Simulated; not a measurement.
# K3Ge: trial inputs

The task: vary one input for K3Ge at random, run each variation, and where one fails, undo its changes one group at a time.

Program: an electronic-structure code. Level of theory: DFT PBE, scalar-relativistic, plane waves, PAW for the reference; the trials change it, as their inputs show. These are calculated values, not measurements.

2 further runs of the same task are left out: 2 set aside as unsound or not needed.

## Step 1: The structure to begin with

It takes space group Fm-3m (No. 225, cubic). The conventional cell has a = 8.622 Å, b = 8.622 Å, c = 8.622 Å, α = 90.00°, β = 90.00°, γ = 90.00°. K (site symmetry -43m) has 4 K at 3.73 Å and 4 Ge at 3.73 Å as nearest neighbours. Around K (site symmetry m-3m) lie 8 K at 3.73 Å. Ge (site symmetry m-3m) has 8 K at 3.73 Å as nearest neighbours.

As a file:

```
K Ge
1.0
     0.00000    4.31101    4.31101
     4.31101    0.00000    4.31101
     4.31101    4.31101    0.00000
K Ge
3 1
Direct
  0.25000 0.25000 0.25000
  0.75000 0.75000 0.75000
  0.50000 0.50000 0.50000
  0.00000 0.00000 0.00000
```

The structure comes from the Materials Project (structure only); it is used as listed.

## Step 2: The reference input

Input file input.yaml:

```yaml
crystal:
  lattice:
    - [0.0, 4.311011, 4.311011]
    - [4.311011, 0.0, 4.311011]
    - [4.311011, 4.311011, 0.0]
  atoms:
    - { symbol: K, position: [0.25, 0.25, 0.25] }
    - { symbol: K, position: [0.75, 0.75, 0.75] }
    - { symbol: K, position: [0.5, 0.5, 0.5] }
    - { symbol: Ge, position: [0.0, 0.0, 0.0], spin: 1.0 }
basis:
  ecutwfc: 420
kpoints:
  mp_grid: { grid: [4, 4, 4] }
hamiltonian:
  xc: pbe
scf:
  occupations: { method: gaussian, width: 0.1 }
  lower_state_search: "off"
output:
  forces: true
  stress: true
  eigenvalues: true
  populations: true
magnetization:
  spin_polarized: true
```

It was run beforehand and gave: -2226.9642 eV/atom at zero smearing, pressure 0.08 GPa, largest force 0.000 eV/Å, no gap on the mesh, site moments Ge +0.63 μB, in 13 SCF cycles and 19 s.

These settings were drawn at random to show what each does; none of the numbers is a converged property of the crystal. Energies are extrapolated to zero smearing. Many trials also carry a cap on SCF cycles, which stays when other changes are undone.

## Step 3: Trial 1

Input file input.yaml:

```yaml
crystal:
  lattice:
    - [0.0, 4.311011, 4.311011]
    - [4.311011, 0.0, 4.311011]
    - [4.311011, 4.311011, 0.0]
  atoms:
    - { symbol: K, position: [0.25, 0.25, 0.25] }
    - { symbol: K, position: [0.75, 0.75, 0.75] }
    - { symbol: K, position: [0.5, 0.5, 0.5] }
    - { symbol: Ge, position: [0.0, 0.0, 0.0] }
basis:
  ecutwfc: 420
kpoints:
  mp_grid: { grid: [4, 4, 4] }
hamiltonian:
  xc: pw92
scf:
  occupations: { method: gaussian, width: 0.1 }
output:
  forces: true
  stress: true
  eigenvalues: true
```

The run is started by

```
dft run input.yaml --threads 1 --pin off --max-ram 1331MiB --backend cpu --events-out ev --progress --plain --runs-dir out
```

The log of the run, cut to the lines that bear on the results:

```text
[...]
SCF converged after 8 iterations
Free energy (F): -8703.961094 eV
[...]
E sigma→0 (E₀):  -8703.928906 eV
Entropy (-TS):   -0.064376 eV (-16.094 meV/atom)
Fermi energy:    3.734587 eV
[...]
--- Forces (eV/Å), atoms counted from 1 ---
  atom   1  K     -0.00000000     0.00000000    -0.00000000
  atom   2  K     -0.00000000     0.00000000    -0.00000000
  atom   3  K      0.00000000    -0.00000000     0.00000000
  atom   4  Ge    -0.00000000     0.00000000    -0.00000000
[...]
--- Stress (GPa, compression-positive) ---
       -1.370036      -0.000000      -0.000000
       -0.000000      -1.370036       0.000000
       -0.000000      -0.000000      -1.370036
  P = ⅓ Tr σ = -1.3700 GPa (-13.700 kbar)
--- Band table (eV; the first three rows and the last of 8) ---
  k-point 0: bands = ["-27.8643", "-27.0952", "-27.0830", "-20.0165", "-20.0165", "-20.0165", "-20.0148", "-20.0148", "-11.5698", "-11.5698", "-11.5698", "-10.8361", "-10.8361", "-10.8361", "-10.7463", "-10.7463", "-10.7463", "-3.2688", "3.5526", "3.8015", "3.8015", "3.8015", "6.1487", [...]
[...]
```

Run time: 6.1 s. Hardware: 1 thread of an x86-64 CPU, shared host; peak memory 0.37 GiB.

The run converges in 8 SCF iterations on 8 irreducible k-points: pressure -1.37 GPa, no gap on the mesh.

## Step 4: Trial 2

input.yaml, as its differences from that of step 2:

```diff
@@ -9,3 +9,3 @@
     - { symbol: K, position: [0.5, 0.5, 0.5] }
-    - { symbol: Ge, position: [0.0, 0.0, 0.0], spin: 1.0 }
+    - { symbol: Ge, position: [0.0, 0.0, 0.0] }
 basis:
@@ -18,3 +18,2 @@
   occupations: { method: gaussian, width: 0.1 }
-  lower_state_search: "off"
 output:
@@ -23,4 +22 @@
   eigenvalues: true
-  populations: true
-magnetization:
-  spin_polarized: true
```

The run is started by

```
dft run input.yaml --threads 1 --pin off --max-ram 1331MiB --backend cpu --events-out ev --progress --plain --runs-dir out
```

The log of the run, cut to the lines that bear on the results:

```text
[...]
SCF converged after 9 iterations
Free energy (F): -8907.784474 eV
[...]
E sigma→0 (E₀):  -8907.752254 eV
Entropy (-TS):   -0.064438 eV (-16.110 meV/atom)
Fermi energy:    4.009799 eV
[...]
--- Forces (eV/Å), atoms counted from 1 ---
  atom   1  K      0.00000000     0.00000000    -0.00000000
  atom   2  K      0.00000000    -0.00000000    -0.00000000
  atom   3  K      0.00000000    -0.00000000    -0.00000000
  atom   4  Ge    -0.00000000     0.00000000     0.00000000
[...]
--- Stress (GPa, compression-positive) ---
        0.048289       0.000000       0.000000
        0.000000       0.048289      -0.000000
        0.000000      -0.000000       0.048289
  P = ⅓ Tr σ = 0.0483 GPa (0.483 kbar)
--- Band table (eV; the first three rows and the last of 8) ---
[... band rows left out ...]
[...]
```

It took 6.6 s on 1 thread of an x86-64 CPU, shared host; peak memory 0.41 GiB.

The run converges in 9 SCF iterations on 8 irreducible k-points: energy 26.2 meV per atom above the reference, pressure 0.05 GPa, no gap on the mesh.

## Step 5: Trial 3

Input file input.yaml:

```yaml
crystal:
  lattice:
    - [0.0, 4.311011, 4.311011]
    - [4.311011, 0.0, 4.311011]
    - [4.311011, 4.311011, 0.0]
  atoms:
    - { symbol: K, position: [0.25, 0.25, 0.25] }
    - { symbol: K, position: [0.75, 0.75, 0.75] }
    - { symbol: K, position: [0.5, 0.5, 0.5] }
    - { symbol: Ge, position: [0.0, 0.0, 0.0] }
basis:
  ecutwfc: 420
kpoints:
  mp_grid: { grid: [4, 4, 4] }
hamiltonian:
  xc: pbe
  functional: pbe
scf:
  occupations: { method: cold }
  max_iter: 71
output:
  forces: true
  stress: true
  eigenvalues: true
```

The run is started by

```
dft run input.yaml --threads 1 --pin off --max-ram 1331MiB --backend cpu --events-out ev --progress --plain --runs-dir out
```

The log of the run:

```text
Error: YAML parse error: error: line 17 column 3: unknown field `functional`, expected one of xc, dispersion, noncollinear_xc, pseudopotentials, hubbard, deformation_potential_offset, integrals
  --> <input>:17:3
   |
15 | hamiltonian:
16 |   xc: pbe
17 |   functional: pbe
   |   ^ unknown field `functional`, expected one of xc, dispersion, noncollinear_xc, pseudopotentials, hubbard, deformation_potential_offset, integrals
18 | scf:
19 |   occupations: { method: cold }
   |
```

Run time: 0.09 s. Hardware: 1 thread, shared host; peak memory 0.05 GiB.

The program refuses the input.

## Step 6: Trial 3, without the unknown key

input.yaml, as its differences from that of step 5:

```diff
@@ -16,3 +16,2 @@
   xc: pbe
-  functional: pbe
 scf:
```

The run is started by

```
dft run input.yaml --threads 1 --pin off --max-ram 1331MiB --backend cpu --events-out ev --progress --plain --runs-dir out
```

The log of the run, cut to the lines that bear on the results:

```text
Warning: RAYON_NUM_THREADS=1 ignored (pool sized by the plan → 1); use --threads N
[...]
Pseudopotentials: kind: paw
Pseudopotential: K, paw, valence charge 9, recommended cutoff 420 eV (normal), K.paw
Pseudopotential: Ge, paw, valence charge 14, recommended cutoff 420 eV (normal), Ge.paw
Functional definition: PBE
[...]
Crystal: 4 atoms, lattice volume = 160.239 Å³
[...]
  atom   1  K      0.00000000     0.00000000     0.00000000
  atom   2  K      0.00000000     0.00000000    -0.00000000
  atom   3  K      0.00000000    -0.00000000    -0.00000000
  atom   4  Ge    -0.00000000    -0.00000000    -0.00000000
[...]
--- Stress (GPa, compression-positive) ---
        0.052554       0.000000       0.000000
        0.000000       0.052554       0.000000
        0.000000       0.000000       0.052554
  P = ⅓ Tr σ = 0.0526 GPa (0.526 kbar)
--- Band table (eV; the first three rows and the last of 8) ---
[... band rows left out ...]
[...]
```

Wall time 7.5 s (1 thread of an x86-64 CPU, shared host); peak memory 0.4 GiB.

The run converges in 9 SCF iterations on 8 irreducible k-points: energy 28.4 meV per atom above the reference, pressure 0.05 GPa, no gap on the mesh.

## Step 7: Trial 4

input.yaml, as its differences from that of step 2:

```diff
@@ -9,5 +9,5 @@
     - { symbol: K, position: [0.5, 0.5, 0.5] }
-    - { symbol: Ge, position: [0.0, 0.0, 0.0], spin: 1.0 }
+    - { symbol: Ge, position: [0.0, 0.0, 0.0], spin: 0.69 }
 basis:
-  ecutwfc: 420
+  ecutwfc: 150
 kpoints:
```

The run is started by

```
dft run input.yaml --threads 1 --pin off --max-ram 1331MiB --backend cpu --events-out ev --progress --plain --runs-dir out
```

The log of the run:

```text
Warning: basis.ecutwfc = 150 eV is below the records' recommended 420 eV, and the density's cutoff is lower with it unless basis.ecutrho_ratio is high enough to keep the records' density cutoff: compare with a run at a higher cutoff
Warning: RAYON_NUM_THREADS=1 ignored (pool sized by the plan → 1); use --threads N
Engine: dft, x86_64-unknown-linux-gnu
Pseudopotentials: kind: paw
Pseudopotential: K, paw, valence charge 9, recommended cutoff 420 eV (normal), K.paw
Pseudopotential: Ge, paw, valence charge 14, recommended cutoff 420 eV (normal), Ge.paw
Functional definition: PBE
  parameter kappa = 0.804
  parameter beta = 0.06672455060314922
  exchange = pbe_x(kappa = kappa, mu = beta*pi^2/3)
  correlation = pbe_c(beta = beta)
Crystal: 4 atoms, lattice volume = 160.239 Å³
Basis set: ecut = 150 eV, 645 PW (Γ), exchange–correlation on 50×50×50 points (8 copies of the dense FFT grid, shifted against one another)
Bands: 26, of which v1, the nominal top of the filled ones, is band 21 counted from 1 (20 counted from 0)
Symmetry: 48 space group operations
Space group: Fm-3m (ITA 225), of the structure as read, at distance tolerance 5.4e-5 Å
Magnetic group: BNS 225.116 (UNI 1618), of the structure as read, at distance tolerance 5.4e-5 Å
k-points: 8 of 64
Non-local potential: K, projectors of the file, l = 0: 3, l = 1: 2, l = 2: 2
Non-local potential: Ge, projectors of the file, l = 0: 2, l = 1: 2, l = 2: 3, l = 3: 1
PAW form: soft (Blöchl's): semilocal exchange-correlation on the pseudo side does not see the compensation charge
PAW one-centre angular grid: K, 110 points (default); XC on 64 Gauss nodes
PAW one-centre angular grid: Ge, 590 points (default); XC on 64 Gauss nodes
Initial density: superposition of atomic densities (chi_scale 0.1, normalization cell, long waves kept (reshape's long-wave potential 0.00 eV rms))
Starting moments: Σ|m| = 0.69 μB on 1 of 4 sites
Initial wavefunctions: pseudopotential atomic-orbital guess
Functional: x = pbe(κ = 0.804, μ = 0.2195149727645171), c = pbe(β = 0.06672455060314922)
SCF iter   1: F=—  HF=-8862.195425 eV  |F-HF|=—  |Δ(HF+E_count)|=         —  Δρ=7.44e-2 (↑7.44e-2 ↓3.33e-2)  dr2=9.48e0  dr2_m=8.48e-1  M=0.682 μB ∫|m|=0.682 μB  β_m=0.30  ethr=3.10e-3  ⟨swp⟩=6.2  Hψ=1800  notcnv=0
preconditioner: auto → none  [metal: Δε(μ)=0.024 eV  Ē_g=15.884 eV  σ=0.100 eV  W_gap=0.14  n_scr=26 (ndim 8)  ℏωp=17.3 eV  f_vac=0.154  D(μ)=9.43/eV (n_scr^D=112)  sad-step TF]
SCF iter   2: F=—  HF=-8851.051426 eV  |F-HF|=—  |Δ(HF+E_count)|=    1.11e1  Δρ=4.45e-2 (↑4.45e-2 ↓1.89e-2)  dr2=2.77e0  dr2_m=4.15e-1  M=0.922 μB ∫|m|=0.923 μB  β_m=0.30  ethr=3.10e-3  ⟨swp⟩=2.2  Hψ=902  notcnv=0  defer=12
preconditioner: auto → Kerker (q_TF=auto, 2.174 Å⁻¹)  [metal: Δε(μ)=0.055 eV  Ē_g=14.162 eV  σ=0.100 eV  W_gap=0.29  n_scr=26 (ndim 8)  ℏωp=14.7 eV  f_vac=0.148  D(μ)=6.55/eV (n_scr^D=58)]
spin=Collinear: Kerker preconditioning applied to the charge; magnetization (m = ρ↑ − ρ↓) channel mixes plain (no charge-response kernel on spin).
SCF iter   3: F=—  HF=-8845.747451 eV  |F-HF|=—  |Δ(HF+E_count)|=    5.30e0  Δρ=1.64e-2 (↑1.64e-2 ↓1.14e-2)  dr2=4.53e-1  dr2_m=1.98e-1  M=1.023 μB ∫|m|=1.027 μB  β_m=1.00  ethr=3.10e-3  ⟨swp⟩=3.0  Hψ=941  notcnv=0  defer=14
SCF iter   4: F=—  HF=-8845.616642 eV  |F-HF|=—  |Δ(HF+E_count)|=   1.31e-1  Δρ=3.84e-3 (↑3.84e-3 ↓2.96e-3)  dr2=1.71e-1  dr2_m=1.03e-3  M=1.031 μB ∫|m|=1.063 μB  β_m=1.00  ethr=1.10e-3  ⟨swp⟩=2.1  Hψ=914  notcnv=0  defer=13
SCF iter   5: F=—  HF=-8845.638169 eV  |F-HF|=—  |Δ(HF+E_count)|=   2.15e-2  Δρ=1.27e-3 (↑1.27e-3 ↓8.49e-4)  dr2=1.30e-2  dr2_m=2.05e-4  M=1.031 μB ∫|m|=1.078 μB  β_m=1.00  ethr=4.16e-4  ⟨swp⟩=2.1  Hψ=504  notcnv=0  defer=13
SCF iter   6: F=—  HF=-8845.657529 eV  |F-HF|=—  |Δ(HF+E_count)|=   1.94e-2  Δρ=6.91e-4 (↑6.91e-4 ↓5.33e-4)  dr2=5.21e-3  dr2_m=3.78e-5  M=1.031 μB ∫|m|=1.085 μB  β_m=0.30  ethr=3.17e-5  ⟨swp⟩=1.6  Hψ=553  notcnv=0  defer=14
Mixer restart at iter 6: flushing history
spin-set hold released at iteration 6 (site moments contracting): the magnetisation degrees of freedom join the quasi-Newton model from the next iteration; the mixer history was flushed
SCF iter   7: F=—  HF=-8845.666521 eV  |F-HF|=—  |Δ(HF+E_count)|=   8.99e-3  Δρ=5.41e-4 (↑5.41e-4 ↓4.14e-4)  dr2=3.96e-3  dr2_m=1.69e-5  M=1.031 μB ∫|m|=1.086 μB  β_m=0.65  ethr=1.27e-5  ⟨swp⟩=1.5  Hψ=410  notcnv=0  defer=14
preconditioner: auto → Resta (q_TF=auto, 2.174 Å⁻¹)  ε∞=2.0  [insulator: Δε(μ)=0.317 eV  Ē_g=14.500 eV  σ=0.100 eV  W_gap=0.59  n_scr=26 (ndim 8)  ℏωp=14.7 eV  f_vac=0.149  D(μ)=4.44/eV (n_scr^D=26)  ε∞_Penn≈2.0  vacuum switching on, ρ_ref=1.5e-2 e/Å³]
spin=Collinear: Resta preconditioning applied to the charge; magnetization (m = ρ↑ − ρ↓) channel mixes plain (no charge-response kernel on spin).
SCF iter   8: F=—  HF=-8845.674678 eV  |F-HF|=—  |Δ(HF+E_count)|=   8.16e-3  Δρ=1.97e-4 (↑1.97e-4 ↓1.81e-4)  dr2=3.98e-4  dr2_m=3.70e-7  M=1.031 μB ∫|m|=1.088 μB  β_m=0.68  ethr=9.66e-6  ⟨swp⟩=2.0  Hψ=610  notcnv=0  defer=14
SCF iter   9: F=—  HF=-8845.674899 eV  |F-HF|=—  |Δ(HF+E_count)|=   2.20e-4  Δρ=6.56e-5 (↑6.56e-5 ↓6.50e-5)  dr2=6.06e-5  dr2_m=1.04e-7  M=1.031 μB ∫|m|=1.088 μB  β_m=0.78  ethr=9.72e-7  ⟨swp⟩=2.0  Hψ=463  notcnv=0  defer=14
SCF iter  10: F=—  HF=-8845.674339 eV  |F-HF|=—  |Δ(HF+E_count)|=   5.59e-4  Δρ=1.77e-5 (↑1.72e-5 ↓1.77e-5)  dr2=2.96e-6  dr2_m=1.10e-8  M=1.031 μB ∫|m|=1.088 μB  β_m=0.82  ethr=1.48e-7  ⟨swp⟩=2.1  Hψ=490  notcnv=0  defer=14
iter 11 did not close the SCF: its close was put off for a magnetic moment that had not settled (scf_convergence_deferred on its scf_iter line)
SCF iter  11: F=-8845.674344 eV  HF=-8845.674343 eV  |F-HF|=1.31e-7  |Δ(HF+E_count)|=   4.28e-6  Δρ=3.12e-6 (↑3.12e-6 ↓3.10e-6)  dr2=7.46e-8  dr2_m=5.90e-10  M=1.031 μB ∫|m|=1.088 μB  β_m=0.86  ethr=2.44e-10  ⟨swp⟩=6.6  Hψ=1731  notcnv=0
SCF iter  12: F=-8845.674344 eV  HF=-8845.674344 eV  |F-HF|=2.18e-9  |Δ(HF+E_count)|=   1.38e-7  Δρ=4.25e-7 (↑4.25e-7 ↓3.49e-7)  dr2=8.12e-10  dr2_m=3.13e-11  M=1.031 μB ∫|m|=1.088 μB  ethr=1.82e-10  ⟨swp⟩=1.7  Hψ=1021  notcnv=0
SCF 1 converged in 12 iterations: F = -8845.674344 eV  dr2 = 8.12e-10
SCF converged after 12 iterations
Magnetization: 1.0312 μB (21.0156 up, 19.9844 down)
Absolute magnetization: 1.0889 μB (∫|ρ↑−ρ↓|, with the PAW one-centre terms)
Spin contamination: 0.0122 ħ² per cell (⟨S²⟩ above its minimum at these occupations)
Per-site moments (μB) at R_I (Å): [(0.020023583782227006, 1.5400460798225895), (0.020023583782227294, 1.540046079822589), (-0.002524427243650636, 1.540046079822589), (0.6830044043493411, 1.5400460798225892)]
Free energy (F): -8845.674344 eV
Harris-Foulkes:  -8845.674344 eV  (|F-HF|=2.18e-9)
Internal energy: -8845.652142 eV  (E = F + TS)
E sigma→0 (E₀):  -8845.663243 eV
Entropy (-TS):   -0.022202 eV (-5.550 meV/atom)
Fermi energy:    4.192509 eV
--- Per-component energies (eV) ---
  E_band       = -664.962623
  E_kinetic    = 906.142709
  E_local      = -4546.110834  (includes V_loc(G=0)·N_el)
  E_nonlocal   = 522.755429
  E_hartree    = 1790.535576
  E_xc         = -482.969567
  E_vxc        = -561.811980  (∫ρ·V_xc dr)
  E_paw        = -4424.025178  (= ΣΔE_a)
  E_vpaw       = -566.988885  (= ΣTr[D̂ρ^β])
  E_aug_tail   = -0.020477  (compensation charges beyond the density's cutoff)
  E_ewald      = -2611.959799
  E_smearing   = -0.022202  (= −TS)
  E_closure    = 0.000000  (closes the sum)
  Σ components = -8845.674344   (vs F -8845.674344, Δ=0.00e0)
--- Forces (eV/Å), atoms counted from 1 ---
  atom   1  K     -0.00000000    -0.00000000     0.00000000
  atom   2  K     -0.00000000    -0.00000000     0.00000000
  atom   3  K      0.00000000     0.00000000     0.00000000
  atom   4  Ge    -0.00000000    -0.00000000    -0.00000000
  max |Σ_I F_I| component: 4.16e-17 eV/Å
--- Stress (GPa, compression-positive) ---
        0.933529      -0.000000      -0.000000
       -0.000000       0.933529      -0.000000
        0.000000       0.000000       0.933529
  P = ⅓ Tr σ = 0.9335 GPa (9.335 kbar)
--- Band table (eV; the first three rows and the last of 16) ---
  k-point 0 ↑: bands = ["-29.8749", "-29.8749", "-29.0921", "-29.0749", "-29.0749", "-29.0749", "-28.3099", "-28.2031", "-11.8041", "-11.8041", "-11.8041", "-11.0708", "-11.0708", "-11.0708", "-10.9136", "-10.9136", "-10.9136", "-3.9103", "3.6593", "3.8081", "3.8081", "3.8081", "6.7463", "6.7463", "7.4355", "7.4355"]
  k-point 1 ↑: bands = ["-29.8841", "-29.8841", "-29.5813", "-29.5813", "-29.4589", "-29.0912", "-28.2756", "-28.2673", "-11.8586", "-11.8445", "-11.8445", "-11.0933", "-11.0352", "-11.0352", "-10.9940", "-10.9940", "-10.9687", "-3.8602", "2.7998", "3.7523", "3.7523", "5.0716", "6.9179", "6.9179", "7.2142", "7.6234"]
  k-point 2 ↑: bands = ["-30.2901", "-29.6546", "-29.6546", "-29.1723", "-29.1723", "-29.1067", "-28.2695", "-28.2649", "-11.9744", "-11.7759", "-11.7759", "-11.1203", "-11.0707", "-10.9740", "-10.9740", "-10.9704", "-10.9704", "-3.8072", "2.5140", "3.7273", "3.7273", "5.5653", "6.9700", "7.1466", "7.1466", "8.0387"]
  k-point 7 ↓: bands = ["-30.4091", "-30.3044", "-30.2216", "-30.2216", "-30.1387", "-29.1538", "-28.3189", "-28.3189", "-11.9701", "-11.9665", "-11.9665", "-11.2045", "-11.1730", "-11.1067", "-11.1067", "-11.0653", "-11.0644", "-3.2271", "3.5181", "3.5181", "3.8847", "5.6849", "7.0777", "7.0777", "7.2629", "8.1659"]
--- Löwdin populations: 4 sites ---
  site symbol       q [e]    m [muB]
     0      K      8.4761    -0.0338
     1      K      8.4761    -0.0338
     2      K      8.4579    -0.0454
     3     Ge     15.2714     1.1077
  spilling = 0.007772 (of n_electrons = 41.000000)
```

Run time: 4.7 s. Hardware: 1 thread of an x86-64 CPU, shared host; peak memory 0.3 GiB.

The run converges in 12 SCF iterations on 8 irreducible k-points: energy 15.55 eV per atom above the reference, pressure 0.93 GPa, no gap on the mesh, cell moment 1.03 μB. It warns that the cutoff lies under the recommended one.

(Continued in part 2 of 3.)
